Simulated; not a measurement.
# BaNi2P4: a trial structure relaxed, part 2 of 2

Aim: relax BaNi2P4 from this start, structure listed in a database for this formula (I4/mmm, No. 139), and see where it ends.

DFT PBE, scalar-relativistic, plane waves, PAW.

### 3 Relaxing cell and atoms

The input, input.yaml:

```yaml
crystal:
  lattice:
    - [-3.2656907027, 3.2656907027, 2.8824266793]
    - [3.2656907027, -3.2656907027, 2.8824266793]
    - [3.2656907027, 3.2656907027, -2.8824266793]
  atoms:
    - { symbol: Ba, position: [0.0, 0.0, 0.0] }
    - { symbol: Ni, position: [0.25, 0.75, 0.5] }
    - { symbol: Ni, position: [0.75, 0.25, 0.5] }
    - { symbol: P, position: [0.74285339, 0.5, 0.24285339] }
    - { symbol: P, position: [0.5, 0.74285339, 0.24285339] }
    - { symbol: P, position: [0.5, 0.25714661, 0.75714661] }
    - { symbol: P, position: [0.25714661, 0.5, 0.75714661] }
basis:
  ecutwfc: 420
kpoints:
  mp_grid: { grid: [10, 10, 10] }
hamiltonian:
  xc: pbe
scf:
  occupations: { method: gaussian, width: 0.1 }
output:
  forces: true
  stress: true
  eigenvalues: true
relax:
  adjacent_minimum: "off"
  f_tol: 0.01
  max_steps: 80
  cell: { stress_tol: 0.05 }
```

Started as:

```
> dft run input.yaml --threads 1 --pin off --max-ram 2560MiB --backend cpu --events-out ev --progress --plain --runs-dir out
```

Output:

```text
Warning: RAYON_NUM_THREADS=1 ignored (pool sized by the plan → 1); use --threads N
Engine: dft, aarch64-unknown-linux-gnu
Pseudopotentials: kind: paw
Pseudopotential: Ba, paw, valence charge 10, recommended cutoff 420 eV (normal), Ba.paw
Pseudopotential: Ni, paw, valence charge 18, recommended cutoff 420 eV (normal), Ni.paw
Pseudopotential: P, paw, valence charge 5, recommended cutoff 420 eV (normal), P.paw
Functional definition: PBE
  parameter kappa = 0.804
  parameter beta = 0.06672455060314922
  exchange = pbe_x(kappa = kappa, mu = beta*pi^2/3)
  correlation = pbe_c(beta = beta)
Crystal: 7 atoms, lattice volume = 122.961 Å³
Basis set: ecut = 420 eV, 2393 PW (Γ), exchange–correlation on 80×80×80 points (8 copies of the dense FFT grid, shifted against one another)
Bands: 40, of which v1, the nominal top of the filled ones, is band 33 counted from 1 (32 counted from 0)
Symmetry: 16 space group operations
Space group: I4/mmm (ITA 139), of the structure as read, at distance tolerance 5.0e-5 Å
k-points: 102 of 1000
Non-local potential: Ba, projectors of the file, l = 0: 3, l = 1: 2, l = 2: 2, l = 3: 2
Non-local potential: Ni, projectors of the file, l = 0: 3, l = 1: 2, l = 2: 3, l = 3: 1
Non-local potential: P, projectors of the file, l = 0: 2, l = 1: 2, l = 2: 2
PAW form: soft (Blöchl's): semilocal exchange-correlation on the pseudo side does not see the compensation charge
PAW one-centre angular grid: Ba, 194 points (default); XC on 64 Gauss nodes
PAW one-centre angular grid: Ni, 590 points (default); XC on 64 Gauss nodes
PAW one-centre angular grid: P, 110 points (default); XC on 64 Gauss nodes
Initial density: superposition of atomic densities (neutral atoms: chi_scale 0, normalization atom), corrected by the library's trained network
Initial wavefunctions: pseudopotential atomic-orbital guess
Functional: x = pbe(κ = 0.804, μ = 0.2195149727645171), c = pbe(β = 0.06672455060314922)
SCF iter   1: F=—  HF=-20656.545865 eV  |F-HF|=—  |Δ(HF+E_count)|=         —  Δρ=4.63e-3  dr2=1.62e-2  ethr=1.77e-3  ⟨swp⟩=9.8  Hψ=21270  notcnv=0
preconditioner: auto → Kerker (q_TF=auto, 2.460 Å⁻¹)  [metal: Δε(μ)=0.021 eV  Ē_g=8.194 eV  σ=0.100 eV  W_gap=0.12  n_scr=34 (ndim 8)  ℏωp=23.2 eV  f_vac=0.000  D(μ)=2.67/eV (n_scr^D=16)]
SCF iter   2: F=—  HF=-20656.543845 eV  |F-HF|=—  |Δ(HF+E_count)|=   2.02e-3  Δρ=3.26e-3  dr2=1.15e-2  ethr=2.45e-5  ⟨swp⟩=2.1  Hψ=8130  notcnv=0  defer=2
SCF iter   3: F=—  HF=-20656.542991 eV  |F-HF|=—  |Δ(HF+E_count)|=   8.54e-4  Δρ=2.78e-3  dr2=6.31e-3  ethr=1.74e-5  ⟨swp⟩=2.0  Hψ=5858  notcnv=0  defer=2
SCF iter   4: F=—  HF=-20656.542435 eV  |F-HF|=—  |Δ(HF+E_count)|=   5.55e-4  Δρ=6.58e-4  dr2=3.86e-4  ethr=9.56e-6  ⟨swp⟩=2.0  Hψ=4616  notcnv=0  defer=2
SCF iter   5: F=—  HF=-20656.542425 eV  |F-HF|=—  |Δ(HF+E_count)|=   1.06e-5  Δρ=3.17e-4  dr2=1.06e-4  ethr=5.85e-7  ⟨swp⟩=1.9  Hψ=6143  notcnv=0  defer=2
SCF iter   6: F=—  HF=-20656.542418 eV  |F-HF|=—  |Δ(HF+E_count)|=   7.15e-6  Δρ=5.49e-5  dr2=4.76e-6  ethr=1.60e-7  ⟨swp⟩=1.7  Hψ=4622  notcnv=0  defer=2
SCF iter   7: F=—  HF=-20656.542415 eV  |F-HF|=—  |Δ(HF+E_count)|=   3.10e-6  Δρ=1.67e-5  dr2=2.78e-7  ethr=7.21e-9  ⟨swp⟩=2.1  Hψ=6966  notcnv=0  defer=2
SCF iter   8: F=-20656.542414 eV  HF=-20656.542414 eV  |F-HF|=3.45e-8  |Δ(HF+E_count)|=   1.97e-8  Δρ=5.60e-6  dr2=5.28e-8  ethr=1.52e-10  ⟨swp⟩=11.7  Hψ=23557  notcnv=0
SCF 1 converged in 8 iterations: F = -20656.542414 eV  dr2 = 5.28e-8
relax step   1: F+E_penalty+E_count = -20656.54241445 eV  Δ(F+E_penalty+E_count) = +0.000e0 eV  max|allowed force component| = 2.741e-2 eV/Å  Δτ_max = 0.0000 Å  P = +1.752 GPa  Ω = 122.961 Å³  (8 SCF iters, dr2 threshold 1.00e-7 eV, accepted)
Crystal: 7 atoms, lattice volume = 124.198 Å³
Initial density: handed on by an earlier stage of this run
Initial wavefunctions: those handed on with the density
iter 1 solved again at ethr=2.04e-6 eV; its pass at ethr=3.10e-3 eV (dr2=1.34e-3 eV) is discarded
SCF iter   1: F=—  HF=-20656.552569 eV  |F-HF|=—  |Δ(HF+E_count)|=         —  Δρ=1.12e-3  dr2=9.20e-4  ethr=2.04e-6  ⟨swp⟩=3.0  Hψ=23230  notcnv=0
preconditioner: auto → Kerker (q_TF=auto, 2.455 Å⁻¹)  [metal: Δε(μ)=0.022 eV  Ē_g=8.155 eV  σ=0.100 eV  W_gap=0.12  n_scr=34 (ndim 8)  ℏωp=23.1 eV  f_vac=0.000  D(μ)=2.67/eV (n_scr^D=16)]
SCF iter   2: F=—  HF=-20656.552444 eV  |F-HF|=—  |Δ(HF+E_count)|=   1.25e-4  Δρ=3.78e-4  dr2=1.52e-4  ethr=1.39e-6  ⟨swp⟩=2.0  Hψ=5320  notcnv=0
SCF iter   3: F=—  HF=-20656.552419 eV  |F-HF|=—  |Δ(HF+E_count)|=   2.51e-5  Δρ=1.30e-4  dr2=2.91e-5  ethr=2.31e-7  ⟨swp⟩=1.8  Hψ=5037  notcnv=0
SCF iter   4: F=—  HF=-20656.552418 eV  |F-HF|=—  |Δ(HF+E_count)|=   9.60e-7  Δρ=6.18e-5  dr2=5.26e-6  ethr=4.40e-8  ⟨swp⟩=2.3  Hψ=6793  notcnv=0
iter 5 did not close the SCF: its close was put off for the readings that it lacked (scf_convergence_deferred on its scf_iter line)
SCF iter   5: F=-20656.552418 eV  HF=-20656.552418 eV  |F-HF|=1.48e-8  |Δ(HF+E_count)|=   1.56e-7  Δρ=1.60e-5  dr2=2.37e-7  ethr=7.96e-9  ⟨swp⟩=2.1  Hψ=6527  notcnv=0
SCF iter   6: F=-20656.552418 eV  HF=-20656.552418 eV  |F-HF|=3.18e-9  |Δ(HF+E_count)|=   3.70e-8  Δρ=3.83e-6  dr2=1.70e-8  ethr=3.60e-10  ⟨swp⟩=6.3  Hψ=21430  notcnv=0
SCF 2 converged in 6 iterations: F = -20656.552418 eV  dr2 = 1.70e-8
relax step   2: F+E_penalty+E_count = -20656.55241786 eV  Δ(F+E_penalty+E_count) = -1.000e-2 eV  max|allowed force component| = 2.345e-2 eV/Å  Δτ_max = 0.0013 Å  P = +0.691 GPa  Ω = 124.198 Å³  energy of the carried Pulay correction = -2.105e-4 eV  (6 SCF iters, dr2 threshold 7.00e-7 eV, accepted)
Crystal: 7 atoms, lattice volume = 125.015 Å³
Basis set: ecut = 420 eV, 2449 PW (Γ), exchange–correlation on 80×80×80 points (8 copies of the dense FFT grid, shifted against one another)
iter 1 solved again at ethr=9.82e-7 eV; its pass at ethr=3.10e-3 eV (dr2=6.48e-4 eV) is discarded
SCF iter   1: F=—  HF=-20656.554454 eV  |F-HF|=—  |Δ(HF+E_count)|=         —  Δρ=7.60e-4  dr2=4.45e-4  ethr=9.82e-7  ⟨swp⟩=3.0  Hψ=23363  notcnv=0
preconditioner: auto → Kerker (q_TF=auto, 2.453 Å⁻¹)  [metal: Δε(μ)=0.023 eV  Ē_g=8.126 eV  σ=0.100 eV  W_gap=0.13  n_scr=34 (ndim 8)  ℏωp=23.0 eV  f_vac=0.000  D(μ)=2.68/eV (n_scr^D=16)]
SCF iter   2: F=—  HF=-20656.554386 eV  |F-HF|=—  |Δ(HF+E_count)|=   6.81e-5  Δρ=2.65e-4  dr2=9.55e-5  ethr=6.75e-7  ⟨swp⟩=2.2  Hψ=5737  notcnv=0
SCF iter   3: F=—  HF=-20656.554368 eV  |F-HF|=—  |Δ(HF+E_count)|=   1.75e-5  Δρ=9.66e-5  dr2=1.99e-5  ethr=1.45e-7  ⟨swp⟩=1.4  Hψ=4607  notcnv=0
SCF iter   4: F=—  HF=-20656.554366 eV  |F-HF|=—  |Δ(HF+E_count)|=   2.08e-6  Δρ=4.79e-5  dr2=2.99e-6  ethr=3.01e-8  ⟨swp⟩=2.0  Hψ=6723  notcnv=0
iter 5 did not close the SCF: its close was put off for the readings that it lacked (scf_convergence_deferred on its scf_iter line)
SCF iter   5: F=-20656.554366 eV  HF=-20656.554366 eV  |F-HF|=2.17e-8  |Δ(HF+E_count)|=   4.31e-8  Δρ=1.18e-5  dr2=1.30e-7  ethr=4.53e-9  ⟨swp⟩=2.0  Hψ=6516  notcnv=0
SCF iter   6: F=-20656.554366 eV  HF=-20656.554366 eV  |F-HF|=9.06e-10  |Δ(HF+E_count)|=   1.06e-8  Δρ=2.82e-6  dr2=8.90e-9  ethr=1.98e-10  ⟨swp⟩=5.8  Hψ=21650  notcnv=0
SCF 3 converged in 6 iterations: F = -20656.554366 eV  dr2 = 8.90e-9
relax step   3: F+E_penalty+E_count = -20656.55436619 eV  Δ(F+E_penalty+E_count) = -1.948e-3 eV  max|allowed force component| = 5.565e-3 eV/Å  Δτ_max = 0.0018 Å  P = +0.019 GPa  Ω = 125.015 Å³  energy of the carried Pulay correction = -3.483e-4 eV  (6 SCF iters, dr2 threshold 7.00e-7 eV, accepted)
Initial wavefunctions: pseudopotential atomic-orbital guess (no wavefunctions were taken with the density)
iter 1 solved again at ethr=6.90e-6 eV; its pass at ethr=3.10e-3 eV (dr2=4.56e-3 eV) is discarded
SCF iter   1: F=—  HF=-20656.554168 eV  |F-HF|=—  |Δ(HF+E_count)|=         —  Δρ=2.23e-4  dr2=1.40e-6  ethr=6.90e-6  ⟨swp⟩=3.0  Hψ=30808  notcnv=0
eigensolver tolerance schedule: the retry pair's looser diagonalisation over-reported the residual by 3245.90 of it (diagonalisation noise at an unbounded share of the residual, at the tolerance the schedule requests for it); recorded, not acted on — ethr = c·dr2/N_el stays at c = 1.0e-1
preconditioner: auto → Kerker (q_TF=auto, 2.453 Å⁻¹)  [metal: Δε(μ)=0.024 eV  Ē_g=8.126 eV  σ=0.100 eV  W_gap=0.13  n_scr=34 (ndim 8)  ℏωp=23.0 eV  f_vac=0.000  D(μ)=2.68/eV (n_scr^D=16)]
SCF iter   2: F=—  HF=-20656.554583 eV  |F-HF|=—  |Δ(HF+E_count)|=   4.15e-4  Δρ=1.13e-4  dr2=3.46e-7  ethr=2.13e-9  ⟨swp⟩=3.9  Hψ=12177  notcnv=0
SCF iter   3: F=—  HF=-20656.554724 eV  |F-HF|=—  |Δ(HF+E_count)|=   1.41e-4  Δρ=6.97e-6  dr2=2.12e-8  ethr=5.25e-10  ⟨swp⟩=2.0  Hψ=6720  notcnv=0
SCF iter   4: F=—  HF=-20656.554725 eV  |F-HF|=—  |Δ(HF+E_count)|=   1.97e-7  Δρ=1.45e-6  dr2=1.63e-9  ethr=3.22e-11  ⟨swp⟩=2.2  Hψ=7473  notcnv=0
SCF iter   5: F=—  HF=-20656.554725 eV  |F-HF|=—  |Δ(HF+E_count)|=   1.31e-8  Δρ=7.04e-7  dr2=8.05e-10  ethr=2.47e-12  ⟨swp⟩=2.6  Hψ=7592  notcnv=0
SCF iter   6: F=-20656.554725 eV  HF=-20656.554725 eV  |F-HF|=2.91e-11  |Δ(HF+E_count)|=  5.89e-10  Δρ=1.95e-7  dr2=5.21e-11  ethr=1.00e-12  ⟨swp⟩=7.8  Hψ=23329  notcnv=0
SCF 4 converged in 6 iterations: F = -20656.554725 eV  dr2 = 5.21e-11
relax step   4: F+E_penalty+E_count = -20656.55472459 eV  Δ(F+E_penalty+E_count) = -3.584e-4 eV  max|allowed force component| = 5.568e-3 eV/Å  Δτ_max = 0.0000 Å  P = +0.022 GPa  Ω = 125.015 Å³  stress off target by 2.31e-2 GPa  SCF on the basis re-selected at this cell (its energy is not comparable with the rows above)  (6 SCF iters)
basis re-selected at this cell: Δ(F+E_penalty+E_count) = -3.584e-4 eV, ΔP = +0.002 GPa vs the last step (what re-selecting the basis moved, of the pressure what is left beyond the Pulay correction that the steps carried, after the strain that the cell walked since its last selection, with what the two solves' SCF thresholds leave and, on support functions, any second-order correction that the steps lacked; it is no measure of the basis error at this ecutwfc). This SCF's stress stands 2.31e-2 GPa from its target on what of the cell is left free (relax.cell.stress_tol is 5.00e-2 GPa) and its largest allowed force component is 5.57e-3 eV/Å (relax.f_tol is 1.00e-2 eV/Å): within both
SCF converged after 6 iterations
Free energy (F): -20656.554725 eV
Harris-Foulkes:  -20656.554725 eV  (|F-HF|=2.91e-11)
Internal energy: -20656.541343 eV  (E = F + TS)
E sigma→0 (E₀):  -20656.548034 eV
Entropy (-TS):   -0.013381 eV (-1.912 meV/atom)
Fermi energy:    11.043323 eV
--- Per-component energies (eV) ---
  E_band       = -772.653528
  E_kinetic    = 1025.578755
  E_local      = -11087.379510  (includes V_loc(G=0)·N_el)
  E_nonlocal   = 1461.903964
  E_hartree    = 4775.932169
  E_xc         = -588.775281
  E_vxc        = -604.427911  (∫ρ·V_xc dr)
  E_paw        = -10764.421652  (= ΣΔE_a)
  E_vpaw       = -1120.194834  (= ΣTr[D̂ρ^β])
  E_aug_tail   = 0.001009  (compensation charges beyond the density's cutoff)
  E_ewald      = -5479.380798
  E_smearing   = -0.013381  (= −TS)
  E_closure    = -0.000000  (closes the sum)
  Σ components = -20656.554725   (vs F -20656.554725, Δ=0.00e0)
--- Forces (eV/Å), atoms counted from 1 ---
  atom   1  Ba    -0.00000000     0.00000000     0.00000000
  atom   2  Ni     0.00000000    -0.00000000     0.00000000
  atom   3  Ni     0.00000000     0.00000000     0.00000000
  atom   4  P      0.00000000    -0.00556786     0.00000000
  atom   5  P     -0.00556786     0.00000000    -0.00000000
  atom   6  P      0.00556786    -0.00000000     0.00000000
  atom   7  P     -0.00000000     0.00556786    -0.00000000
  max |Σ_I F_I| component: 2.08e-17 eV/Å
--- Stress (GPa, compression-positive) ---
        0.023124       0.000000       0.000000
        0.000000       0.023124       0.000000
        0.000000       0.000000       0.018926
  P = ⅓ Tr σ = 0.0217 GPa (0.217 kbar)
--- Band table (eV; the first three rows and the last of 102) ---
  k-point 0: bands = ["-92.3845", "-92.3832", "-52.8043", "-52.8043", "-52.8024", "-52.8024", "-52.7771", "-52.7543", "-16.4601", "-3.2915", "-1.9597", "-1.7845", "-1.7845", "0.3523", "0.3523", "2.7590", "3.4079", "4.9953", "7.1935", "7.2761", "7.2761", "7.4870", "7.4870", "7.5373", "8.3438", "8.8166", "8.8737", "8.8737", "9.0985", "9.3246", "9.3246", "9.6095", "10.2396", "10.3299", "12.5763", "13.9954", "13.9954", "14.3313", "15.4604", "15.5833"]
  k-point 1: bands = ["-92.3845", "-92.3832", "-52.8043", "-52.8043", "-52.8024", "-52.8024", "-52.7771", "-52.7543", "-16.4597", "-3.2744", "-1.9632", "-1.7919", "-1.7822", "0.2392", "0.3345", "2.7980", "3.5784", "5.0689", "6.9275", "7.1403", "7.3419", "7.3500", "7.4523", "7.8844", "8.3948", "8.7313", "8.7413", "8.9203", "9.0807", "9.3349", "9.4285", "9.7173", "10.2563", "10.4000", "12.6583", "13.5192", "14.0823", "14.5472", "15.4048", "15.5046"]
  k-point 2: bands = ["-92.3845", "-92.3832", "-52.8043", "-52.8043", "-52.8024", "-52.8024", "-52.7772", "-52.7543", "-16.4586", "-3.2170", "-1.9723", "-1.8485", "-1.7764", "0.0261", "0.2914", "2.8954", "3.9782", "5.2467", "6.5412", "7.0042", "7.0790", "7.3622", "7.4346", "8.2286", "8.4464", "8.6148", "8.6164", "8.9633", "9.0557", "9.3618", "9.7039", "9.8864", "10.3414", "10.6059", "12.7651", "12.8384", "14.4101", "14.8615", "14.9676", "15.4712"]
  k-point 101: bands = ["-92.3845", "-92.3832", "-52.8043", "-52.8043", "-52.8024", "-52.8024", "-52.7771", "-52.7543", "-16.4523", "-2.7748", "-2.0931", "-2.0931", "-2.0534", "0.3816", "0.3816", "0.9279", "5.1813", "5.7220", "6.5560", "6.8942", "6.8942", "7.9710", "7.9710", "8.1526", "8.1972", "8.6401", "8.7420", "8.8134", "9.9180", "9.9180", "9.9727", "10.8770", "10.8770", "12.4521", "12.4521", "13.6950", "13.8182", "13.9806", "14.8718", "15.0424"]
--- Relaxed structure (3 steps of the walk, 3 accepted, 1 SCFs on fresh bases) ---
  F+E_penalty+E_count = -20656.55472459 eV   max|allowed force component| = 5.568e-3 eV/Å   (the final SCF, on the basis selected at the relaxed cell)
  cell:  # Å, volume = 125.0147 Å³
    - [-3.290349592059055, 3.290349592059055, 2.8868029870225564]
    - [3.290349592059055, -3.290349592059055, 2.8868029870225564]
    - [3.290349592059055, 3.290349592059055, -2.8868029870225564]
  atoms:
    - { symbol: Ba, position: [2.7378188192519842e-36, 4.742825905488584e-21, 4.7428259054885845e-21] }
    - { symbol: Ni, position: [0.25000000000000006, 0.75, 0.5] }
    - { symbol: Ni, position: [0.75, 0.25000000000000006, 0.5] }
    - { symbol: P, position: [0.7423928399590164, 0.5, 0.2423928399590164] }
    - { symbol: P, position: [0.5, 0.7423928399590164, 0.2423928399590164] }
    - { symbol: P, position: [0.5, 0.2576071600409836, 0.7576071600409836] }
    - { symbol: P, position: [0.2576071600409836, 0.5, 0.7576071600409836] }
```

It took 2.8 min on 1 thread of Arm Neoverse V1, shared host; peak memory 0.66 GiB.

Relaxation path:

```
step  energy from step 1 (eV/cell)  largest force component (eV/Å)  pressure (GPa)  volume (Å³)
   1                        0.0000                          0.0274            1.75       122.96
   2                       -0.0100                          0.0234            0.69       124.20
   3                       -0.0120                          0.0056            0.02       125.01
   4                       -0.0123                          0.0056            0.02       125.01
```

Step 1 is the start. Step 4 repeats the geometry before it on a plane-wave basis chosen anew for that cell, so its energy need not be comparable with the rows above.

Lengths and angles in the start's conventional setting:

|  | before | after | change |
| --- | --- | --- | --- |
| a (Å) | 6.531 | 6.581 | +0.8 % |
| b (Å) | 6.531 | 6.581 | +0.8 % |
| c (Å) | 5.765 | 5.774 | +0.2 % |
| volume (Å³/atom) | 17.57 | 17.86 | +1.7 % |
| shortest distance (Å) | 2.213 | 2.226 | +0.6 % |
| space group (0.01 Å) | I4/mmm | I4/mmm | same |

The run keeps the 16 symmetry operations of the start, so it could not have lowered the symmetry.

### 4 Results

The summary covers parts 1 to 2. Changes of volume or cell count from the first structure of part 1.

Formation energies count from the elements, computed with the same settings in runs not shown here.

```
                          quantity                                                                      value
               cell (conventional)  a = 6.581 Å, b = 6.581 Å, c = 5.774 Å, α = 90.00°, β = 90.00°, γ = 90.00°
                       space group                                                           I4/mmm (No. 139)
                            volume                                                              17.86 Å³/atom
                   gap on the mesh                                                               none (metal)
formation energy from the elements                                                             -0.696 eV/atom
```

The space group stayed I4/mmm, and from the first guess the volume went from 17.57 to 17.86 Å³/atom. With -0.70 eV/atom it lies under the elements, which doesn't yet make it stable against other compounds of them. A spin-polarised run here lost its starting moments, which speaks against magnetism, though one start doesn't rule it out.
